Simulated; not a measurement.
# PbS: stress in a strained cell

Aim: deform PbS (equal xx and yy strain of +1 %) and compute stress, forces and field gradients with LAPW, PAW and all-electron datasets made for the crystal.

Program: an electronic-structure code. Level of theory: DFT LDA, scalar-relativistic. These are calculated values, not measurements.

## (1) The starting structure

The structure is cubic, space group Fm-3m (No. 225). Conventional cell: a = 5.930 Å, b = 5.930 Å, c = 5.930 Å, α = 90.00°, β = 90.00°, γ = 90.00°. Around Pb (site symmetry m-3m) lie 6 S at 2.96 Å. S (site symmetry m-3m) is surrounded by 6 Pb at 2.96 Å.

Coordinates:

```xyz
2
Lattice="0.0000 2.9650 2.9650 2.9650 0.0000 2.9650 2.9650 2.9650 0.0000" Properties=species:S:1:pos:R:3 pbc="T T T"
Pb    0.0000    0.0000    0.0000
S     2.9650    2.9650    2.9650
```

Atoms are numbered in the order of the input: Pb1, S2.

## (2) After the deformation

Space group Fm-3m before, I4/mmm after.

## (3) LAPW, all electrons

File input.yaml:

```yaml
crystal:
  lattice:
    - [0.0, 2.99465, 2.965]
    - [2.99465, 0.0, 2.965]
    - [2.99465, 2.99465, 0.0]
  atoms:
    - { symbol: Pb, position: [0.0, 0.0, 0.0] }
    - { symbol: S, position: [0.5, 0.5, 0.5] }
kpoints:
  mp_grid: { grid: [8, 8, 8] }
  band_path:
    path:
      - [0.0, 0.0, 0.0]
      - [0.0, 0.5, 0.5]
      - [0.25, 0.75, 0.5]
      - [0.0, 0.5, 0.0]
      - [0.0, 0.0, 0.0]
      - [0.5, 0.5, 0.0]
      - [0.3775125, 0.6224875, 0.0]
      - [-0.3775125, 0.3775125, 0.0]
      - [0.0, 0.0, 0.0]
    npoints: 5
scf:
  occupations: { method: fermi_dirac, width: 0.01 }
hamiltonian:
  xc: lda
  pseudopotentials: { kind: all_electron, lapw: { basis_error: 0.0005 } }
output:
  forces: true
  stress: true
  eigenvalues: true
```

On the command line:

```
> dft run input.yaml --threads 1 --pin off --max-ram 3072MiB --backend cpu --events-out ev --progress --plain --runs-dir out
```

Standard output, cut to the lines that bear on the results:

```text
LAPW: plane waves up to 7.106 Å⁻¹, error target 5.0e-4 eV per atom; small_component_spin mean_spin; S in spheres of 1.310 Å, 14 of its electrons in bands, Dirac shells []; Pb in spheres of 1.655 Å, 36 of its electrons in bands, Dirac shells []
[...]
Pseudopotentials: kind: all_electron
Pseudopotential: Pb, LAPW, valence charge 36, Koelling and Harmon's equation, gaussian nucleus
Pseudopotential: S, LAPW, valence charge 14, Koelling and Harmon's equation, gaussian nucleus
Functional definition: SPW92
[...]
Crystal: 2 atoms, lattice volume = 53.180 Å³
Basis set: ecut = 192.39242491876783 eV, 331 PW (Γ), exchange–correlation at level 2
Bands: 30, of which v1, the nominal top of the filled ones, is band 25 counted from 1 (24 counted from 0)
Symmetry: 16 space group operations
Space group: I4/mmm (ITA 139), of the structure as read, at distance tolerance 3.8e-5 Å
k-points: 59 of 512
[...]
SCF iter   1: F=—  HF=-578594.486623 eV  |F-HF|=—  |Δ(HF+E_count)|=         —  Δρ=3.22e-2  dr2=1.28e0  ethr=2.56e-3  ⟨swp⟩=2.0  Hψ=11020  notcnv=0
[...]
SCF iter   7: F=-578594.015431 eV  HF=-578594.015431 eV  |F-HF|=1.25e-8  |Δ(HF+E_count)|=   1.07e-6  Δρ=7.83e-6  dr2=5.48e-8  ethr=9.96e-9  ⟨swp⟩=2.0  Hψ=5251  notcnv=0
[...]
NSCF: frozen V_eff on 41 k-points
SCF converged after 7 iterations
Free energy (F): -578594.015431 eV
[...]
E sigma→0 (E₀):  -578594.015431 eV
Fermi energy:    10.939903 eV
[...]
--- Forces (eV/Å), atoms counted from 1 ---
  atom   1  Pb    -0.00000000     0.00000000     0.00000000
  atom   2  S      0.00000000    -0.00000000    -0.00000000
[...]
--- Stress (GPa, compression-positive) ---
       -3.909277       0.000000      -0.000000
        0.000000      -3.909277      -0.000000
       -0.000000      -0.000000      -2.813735
  P = ⅓ Tr σ = -3.5441 GPa (-35.441 kbar)
--- Band table (eV; the first three rows and the last of 59) ---
[...]
```

Wall time 11 s (1 thread of Intel Xeon 6975P-C (Granite Rapids), shared host); peak memory 0.4 GiB.

Read from it: pressure -3.54 GPa; gap 0.29 eV, direct at N.

## (4) PAW with frozen cores

File input.yaml:

```yaml
crystal:
  lattice:
    - [0.0, 2.99465, 2.965]
    - [2.99465, 0.0, 2.965]
    - [2.99465, 2.99465, 0.0]
  atoms:
    - { symbol: Pb, position: [0.0, 0.0, 0.0] }
    - { symbol: S, position: [0.5, 0.5, 0.5] }
kpoints:
  mp_grid: { grid: [8, 8, 8] }
scf:
  occupations: { method: fermi_dirac, width: 0.01 }
hamiltonian:
  xc: lda
  pseudopotentials: { kind: paw }
output:
  forces: true
  stress: true
  eigenvalues: true
  efg: { contact_densities: true }
```

On the command line:

```
> dft run input.yaml --threads 1 --pin off --max-ram 3072MiB --backend cpu --events-out ev --progress --plain --runs-dir out
```

Standard output, cut to the lines that bear on the results:

```text
Pb: output.efg is read without spin–orbit coupling, which moves field gradients at and beside such atoms by some per cent and up to a factor of two; PAW files take it under magnetization.noncollinear and magnetization.spin_orbit
[...]
Pseudopotentials: kind: paw
Pseudopotential: Pb, paw, valence charge 14, recommended cutoff 420 eV (normal)
Pseudopotential: S, paw, valence charge 6, recommended cutoff 420 eV (normal)
[... 1 set-up line as earlier in the session ...]
[...]
Crystal: 2 atoms, lattice volume = 53.180 Å³
Basis set: ecut = 420 eV, 1041 PW (Γ)
Bands: 14, of which v1, the nominal top of the filled ones, is band 10 counted from 1 (9 counted from 0)
[... 2 set-up lines as earlier in the session ...]
k-points: 59 of 512
[...]
--- Forces (eV/Å), atoms counted from 1 ---
  atom   1  Pb     0.00000000     0.00000000     0.00000000
  atom   2  S      0.00000000     0.00000000    -0.00000000
[...]
--- Stress (GPa, compression-positive) ---
       -3.921980       0.000000      -0.000000
        0.000000      -3.921980      -0.000000
       -0.000000      -0.000000      -2.826929
  P = ⅓ Tr σ = -3.5570 GPa (-35.570 kbar)
--- PAW observables at the nuclei: V_zz in 10²¹ V/m², potentials from the cell's mean, atoms counted from 1 ---
  atom   1  Pb V_zz =    -3.128449   η = 0.0000   by run symmetry: allowed
            electrostatic potential = -17477.655221 V   contact ρ = 16469334.711118 e/Å³
  atom   2  S  V_zz =    -0.122349   η = 0.0000   by run symmetry: allowed
            electrostatic potential = -1636.345657 V   contact ρ = 19607.254191 e/Å³
--- Band table (eV; the first three rows and the last of 59) ---
  k-point 0: bands = ["-8.8663", "-8.8645", "-8.8645", "-8.8590", "-8.8535", "-5.5743", "1.6709", "5.7212", "5.8039", "5.8039", "12.7727", "12.7727", "12.9964", "14.4925"]
[...]
```

It took 3.6 s on 1 thread of Intel Xeon 6975P-C (Granite Rapids), shared host; peak memory 0.42 GiB.

This run gives: pressure -3.56 GPa; gap on the k mesh 0.29 eV; Vzz Pb1 -3.13 (η = 0.00), S2 -0.12 (η = 0.00) (10²¹ V/m²).

## (5) Datasets made for this crystal

Changes to input.yaml since step 4:

```diff
@@ -14,3 +14,3 @@
   xc: lda
-  pseudopotentials: { kind: paw }
+  pseudopotentials: { kind: all_electron, datasets: crystal }
 output:
```

On the command line:

```
> dft run input.yaml --threads 1 --pin off --max-ram 3072MiB --backend cpu --events-out ev --progress --plain --runs-dir out
```

Standard output, cut to the lines that bear on the results:

```text
[...]
Pb: output.efg is read without spin–orbit coupling, which moves field gradients at and beside such atoms by some per cent and up to a factor of two; PAW files take it under magnetization.noncollinear and magnetization.spin_orbit
[...]
[... 1 set-up line as earlier in the session ...]
Pseudopotential: Pb, paw, valence charge 14, recommended cutoff 260 eV (normal), Koelling and Harmon's equation, gaussian nucleus
Pseudopotential: S, paw, valence charge 6, recommended cutoff 260 eV (normal), Koelling and Harmon's equation, gaussian nucleus
[... 1 set-up line as earlier in the session ...]
[...]
Crystal: 2 atoms, lattice volume = 53.180 Å³
Basis set: ecut = 260 eV, 531 PW (Γ)
Bands: 14, of which v1, the nominal top of the filled ones, is band 10 counted from 1 (9 counted from 0)
[... 2 set-up lines as earlier in the session ...]
[...]
--- Forces (eV/Å), atoms counted from 1 ---
  atom   1  Pb     0.00000000     0.00000000     0.00000000
  atom   2  S      0.00000000    -0.00000000    -0.00000000
[...]
--- Stress (GPa, compression-positive) ---
       -3.909678       0.000000      -0.000000
        0.000000      -3.909678      -0.000000
       -0.000000      -0.000000      -2.814151
  P = ⅓ Tr σ = -3.5445 GPa (-35.445 kbar)
--- PAW observables at the nuclei: V_zz in 10²¹ V/m², potentials from the cell's mean, atoms counted from 1 ---
  atom   1  Pb V_zz =    -3.192231   η = 0.0000   by run symmetry: allowed
            electrostatic potential = -17470.854317 V   contact ρ = 16457549.989548 e/Å³
  atom   2  S  V_zz =    -0.120988   η = 0.0000   by run symmetry: allowed
            electrostatic potential = -1633.112153 V   contact ρ = 19625.032100 e/Å³
--- Band table (eV; the first three rows and the last of 59) ---
  k-point 0: bands = ["-5.8744", "-5.8733", "-5.8733", "-5.8677", "-5.8631", "-2.5805", "4.6670", "8.7140", "8.7968", "8.7968", "15.7654", "15.7654"]
[...]
```

It took 6.7 s on 1 thread of Intel Xeon 6975P-C (Granite Rapids), shared host; peak memory 0.47 GiB.

In short: pressure -3.54 GPa; gap on the k mesh 0.29 eV; Vzz Pb1 -3.19 (η = 0.00), S2 -0.12 (η = 0.00) (10²¹ V/m²).

## (6) Side by side

Stress (GPa, compression positive):

| method | xx | yy | zz | yz | xz | xy |
| --- | --- | --- | --- | --- | --- | --- |
| LAPW | -3.91 | -3.91 | -2.81 | 0.00 | 0.00 | 0.00 |
| PAW | -3.92 | -3.92 | -2.83 | 0.00 | 0.00 | 0.00 |
| crystal datasets | -3.91 | -3.91 | -2.81 | 0.00 | 0.00 | 0.00 |

| method | pressure (GPa) | gap on the k mesh (eV) | Vzz Pb1 (10²¹ V/m²) | Vzz S2 (10²¹ V/m²) | SCF cycles, all passes |
| --- | --- | --- | --- | --- | --- |
| LAPW | -3.54 | 0.29 | – | – | 7 |
| PAW | -3.56 | 0.29 | -3.13 | -0.12 | 6 |
| crystal datasets | -3.54 | 0.29 | -3.19 | -0.12 | 8 |

## (7) Results

```
                                 quantity                                              value
                                 pressure  LAPW -3.54, PAW -3.56, crystal datasets -3.54 GPa
largest shear or deviatoric stress (LAPW)                                           0.73 GPa
```

What this shows: The largest part of the stress beyond the pressure is 0.73 GPa in size, in the zz component; the atoms are carried along and not relaxed. No run of the undeformed cell stands beside it, so the pressure holds what the given cell had before the change. PAW: stress within 0.01 GPa of LAPW. Crystal datasets: stress within 0.01 GPa of LAPW. Spin-orbit coupling is left out, though the cell holds Pb; in elements this heavy it can shift bands and gaps by tenths of an eV.
